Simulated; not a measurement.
## ZnCdO2 under changes of volume

One of the cells (14.672 Å³/atom); the others are scaled copies at fixed shape and fractional positions:

```
Cd Zn O
1.0
     3.44643    0.00000    0.00000
    -1.72322    2.98470    0.00000
     0.00000    0.00000    5.70527
Cd Zn O
1 1 2
Direct
  0.66667 0.33333 0.49044
  0.00000 0.00000 0.99694
  0.00000 0.00000 0.65063
  0.66667 0.33333 0.09799
```

The cell comes from a database or a generator and needn't be the stable form of this composition.

| Quantity | Value |
| --- | --- |
| Program | unnamed code |
| Functional | r2SCAN |
| Potentials or basis | built-in PAW |
| Cutoff | 500 eV (not typed: the program's choice for these potentials) |
| k mesh | 8 × 8 × 4 |
| Occupations | fermi-dirac, width 0.05 eV |
| Spin | no spin polarisation |

```csv
volume (Å³/atom),energy over the lowest point (meV/atom),pressure (GPa),gap on the mesh (eV),largest force (eV/Å)
13.792,0.00,1.3,0.44,0.114
14.085,0.16,-1.4,0.43,0.074
14.378,4.93,-3.8,0.42,0.112
14.672,13.80,-5.9,0.40,0.164
14.965,26.33,-7.8,0.39,0.213
15.259,42.11,-9.4,0.37,0.258
15.552,?,?,?,?
```

Task: What does the run at 15.552 Å³/atom give?

Result: Energy over the lowest point 60.78 meV/atom; pressure -10.9 GPa; gap on the mesh 0.36 eV; largest force 0.299 eV/Å.

Worked out: A Birch-Murnaghan fit of order 3 (a polynomial in V^(-2/3)) to the other rows has its minimum at 13.93 Å³/atom with B0 = V·E''(V) = 127 GPa and B' = 4.6 at fixed shape and positions, which overstates the stiffness. It gives 60.73 meV/atom at 15.552 Å³/atom, against the run's 60.78, and -dE/dV = -10.9 GPa, against -10.9. A straight line through the other rows of the gap, of slope -0.692 eV per unit of ln V (its deformation potential), extrapolates to 0.36 eV, against the run's 0.36.

Energies are extrapolated to zero smearing.

Caveats: the PAW data sets come from PBE, with cores solved anew for the run's functional, which leaves a small shift of forces and pressure.

Spin-orbit coupling on Cd is left out.

Run times: 7 timed runs behind this (r2SCAN single point; inputs of 4 atoms) took 7.9 to 11 s of wall time each (median 9.3 s), on one thread of Intel Xeon at 2.3 GHz. Launch command: `dft run input.yaml --threads 1 --pin off --max-ram 3584MiB --backend cpu --events-out ev --progress --plain --runs-dir out`. The hosts were shared, so the times are rough. The program was a development build.
